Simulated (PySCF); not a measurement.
# C₇H₁₄: NMR shifts

Aim: predict the NMR shifts of C₇H₁₄ (`CC(C)(C)C1CC1`).

Programs: PySCF 2.14.0, with density-fitted response routines of our own. Each step states its level of theory. These are calculated values for one molecule in the gas phase, unless marked as measured. Atoms count from 0, in the outputs and in this text.

**Experimental background.**

Pretsch, Buehlmann, Badertscher, Structure Determination of Organic Compounds, 4th ed. (2009) reports, for a solution: 13C shift of C4 against TMS 22.7 ppm; 13C shift of C5, C6 against TMS 0.3 ppm.

How close the calculation comes is told below.

## 1. Starting geometry

21 atoms, charge 0, multiplicity 1; geometry from: GFN2-xTB.

Bonds of the start (Å): C0–C1 1.53, C1–C2 1.53, C1–C3 1.53, C1–C4 1.52, C4–C5 1.50, C5–C6 1.50, C6–C4 1.50, C0–H7 1.09, C0–H8 1.09, C0–H9 1.09, C2–H10 1.09, C2–H11 1.09, C2–H12 1.09, C3–H13 1.09, C3–H14 1.09, C3–H15 1.09, C4–H16 1.09, C5–H17 1.08, C5–H18 1.08, C6–H19 1.08, C6–H20 1.08.

## 2. Nuclear shieldings: PBE0/pcSseg-1

What the job is given:

```
{"job": {"kind": "nmr", "xc": "PBE0", "basis": "pcSseg-1"}, "charge": 0, "multiplicity": 1}
C     -0.792735     0.694207     1.568697
C     -0.543734     0.120587     0.168824
C     -1.525830     0.753415    -0.824209
C     -0.779816    -1.390160     0.203028
C      0.869184     0.503179    -0.253402
C      2.094164    -0.266706     0.137331
C      1.656773    -0.229925    -1.296286
H     -0.090850     0.269257     2.282687
H     -1.803708     0.466498     1.898949
H     -0.667220     1.774885     1.568313
H     -1.404301     1.834331    -0.848360
H     -2.551533     0.529746    -0.539491
H     -1.352502     0.367727    -1.826396
H     -0.112904    -1.878346     0.908765
H     -0.637206    -1.834047    -0.778791
H     -1.802574    -1.590266     0.515570
H      0.992880     1.581774    -0.263483
H      1.980838    -1.194312     0.675701
H      2.975704     0.287950     0.423599
H      1.249386    -1.132859    -1.722646
H      2.237063     0.350007    -1.998873
```

Level: GIAO PBE0/pcSseg-1 NMR shielding, non-relativistic, gas phase.

Log:

```text
coarse grid: 16288 points
cycle   1  E = -274.6677417344  dE =  7.242e-01  |g| = 4.696e-01  |ddm| = 3.823e+00
cycle   2  E = -274.6549463328  dE =  1.280e-02  |g| = 5.322e-01  |ddm| = 9.338e-01
cycle   3  E = -274.7293670618  dE = -7.442e-02  |g| = 4.044e-02  |ddm| = 5.334e-01
cycle   4  E = -274.7295993928  dE = -2.323e-04  |g| = 2.465e-02  |ddm| = 6.666e-02
cycle   5  E = -274.7297390762  dE = -1.397e-04  |g| = 3.929e-03  |ddm| = 2.544e-02
cycle   6  E = -274.7297423416  dE = -3.265e-06  |g| = 1.011e-03  |ddm| = 4.519e-03
final grid: 153664 points
cycle   7  E = -274.7742235055  dE = -7.210e-05  |g| = 1.027e-02  |ddm| = 4.959e-02
cycle   8  E = -274.7742132769  dE =  1.023e-05  |g| = 1.210e-02  |ddm| = 2.139e-02
cycle   9  E = -274.7742511202  dE = -3.784e-05  |g| = 7.733e-04  |ddm| = 1.200e-02
cycle  10  E = -274.7742512357  dE = -1.155e-07  |g| = 3.260e-04  |ddm| = 1.188e-03
cycle  11  E = -274.7742512600  dE = -2.434e-08  |g| = 4.780e-05  |ddm| = 2.939e-04
cycle  12  E = -274.7742512605  dE = -4.400e-10  |g| = 1.935e-05  |ddm| = 7.018e-05
converged SCF energy = -274.7742512605

GIAO shielding tensors (ppm)
atom      isotropic    diamagn.    paramagn.     s11        s22        s33       span
  0 C      153.874     247.777     -93.902    135.643    139.336    186.644     51.002
  1 C      155.058     241.629     -86.571    150.193    154.311    160.671     10.478
  2 C      153.858     247.764     -93.907    135.792    139.162    186.618     50.826
  3 C      164.129     248.755     -84.627    149.239    153.025    190.122     40.884
  4 C      161.329     248.727     -87.398    127.047    144.373    212.566     85.519
  5 C      184.628     253.187     -68.560    159.924    178.232    215.727     55.803
  6 C      184.600     253.169     -68.569    159.944    178.250    215.606     55.662
  7 H       30.526      31.569      -1.042     26.224     28.973     36.382     10.158
  8 H       30.777      31.428      -0.651     26.821     28.060     37.451     10.630
  9 H       30.620      31.563      -0.943     27.168     27.861     36.831      9.663
 10 H       30.619      31.556      -0.937     27.163     27.861     36.834      9.670
 11 H       30.769      31.419      -0.649     26.818     28.056     37.435     10.617
 12 H       30.529      31.563      -1.034     26.238     28.959     36.390     10.152
 13 H       31.274      32.355      -1.081     26.411     30.180     37.231     10.820
 14 H       31.277      32.347      -1.070     26.445     30.134     37.253     10.808
 15 H       31.147      31.763      -0.616     27.186     28.573     37.683     10.497
 16 H       31.138      33.820      -2.681     24.343     29.720     39.353     15.010
 17 H       31.459      32.624      -1.165     25.138     30.243     38.996     13.857
 18 H       31.395      30.920       0.475     25.374     26.407     42.404     17.030
 19 H       31.460      32.617      -1.156     25.145     30.238     38.998     13.854
 20 H       31.394      30.914       0.480     25.374     26.404     42.404     17.030
```

It took 22 s on 1 thread, shared host.

Shifts follow as δ = σ(reference) − σ, with reference shieldings (ppm) from runs at the same level and on the same kind of geometry: 1H TMS 31.72, 13C TMS 186.9. The references are single molecules in the gas phase. Atoms listed in one row are averaged.

| atoms | environment | σ (ppm) | δ (ppm) | δ scaled to CDCl3 | measured |
| --- | --- | --- | --- | --- | --- |
| C1 | quaternary sp3 carbon | 155.1 | 31.9 | 29.2 | – |
| C0, C2, C3 | methyl carbon | 157.3 | 29.6 | 27.0 | – |
| C4 | three-membered-ring carbon | 161.3 | 25.6 | 23.1 | 22.7 |
| C5, C6 | three-membered-ring carbon | 184.6 | 2.3 | 0.3 | 0.3 |
| H7, H8, H9, H10, H11 and 4 more | hydrogen on a methyl carbon | 30.84 | 0.88 | 0.93 | – |
| H16 | hydrogen on a three-membered-ring carbon | 31.14 | 0.58 | 0.65 | – |
| H18, H20 | hydrogen on a three-membered-ring carbon | 31.39 | 0.32 | 0.41 | – |
| H17, H19 | hydrogen on a three-membered-ring carbon | 31.46 | 0.26 | 0.35 | – |

The scaled column applies a straight-line fit of computed shieldings to shifts measured in CDCl3 (root-mean-square error 0.16 ppm for H, 1.9 ppm for C).

Measured data from: solution, not stated per compound (mostly CDCl3 or CCl4); Pretsch, Buehlmann, Badertscher, Structure Determination of Organic Compounds, 4th ed. (2009), against TMS.

Charges from the same density, by scheme (e):

| atoms | Mulliken | IAO | Hirshfeld | ESP fit |
| --- | --- | --- | --- | --- |
| C0, C2, C3 | -0.15 | -0.41 | -0.12 | -0.59 |
| C1 | -0.58 | 0.06 | 0.03 | 0.64 |
| C4 | -0.17 | -0.13 | -0.04 | -0.22 |
| C5, C6 | -0.18 | -0.30 | -0.09 | -0.30 |

Mayer bond orders: C0–C1 1.02, C1–C2 1.02, C1–C3 1.02, C1–C4 0.95, C4–C5 0.97, C5–C6 0.98, C6–C4 0.97.

Ring of atoms C4, C5, C6: NICS(0) -43.6, NICS(1) -9.0, NICS(1)zz -23.6 ppm (means of both faces).

In rings of three or four atoms NICS is ruled by the nearby σ bonds, so it says little on aromaticity.

## 3. Summary of results

```
                                                               quantity                               value
13C shifts against TMS (PBE0/pcSseg-1, means over atoms taken as alike)           31.9, 29.6, 25.6, 2.3 ppm
 1H shifts against TMS (PBE0/pcSseg-1, means over atoms taken as alike)          0.88, 0.58, 0.32, 0.26 ppm
                               measured, and computed on the same scale  C4 δ 22.7, 25.6; C5 δ 0.3, 2.3 ppm
```

In words: At PBE0/pcSseg-1: Shielding is most anisotropic at C4 (span 86 ppm, paramagnetic term -87 ppm). Against the measured 13C shifts the unscaled results are off by 2.5 ppm on average (signed mean +2.5, 2 signals). Vibration, temperature and solvent are missing from the calculation, and it holds one conformer, so part of the miss against the measured shifts is not the functional's.
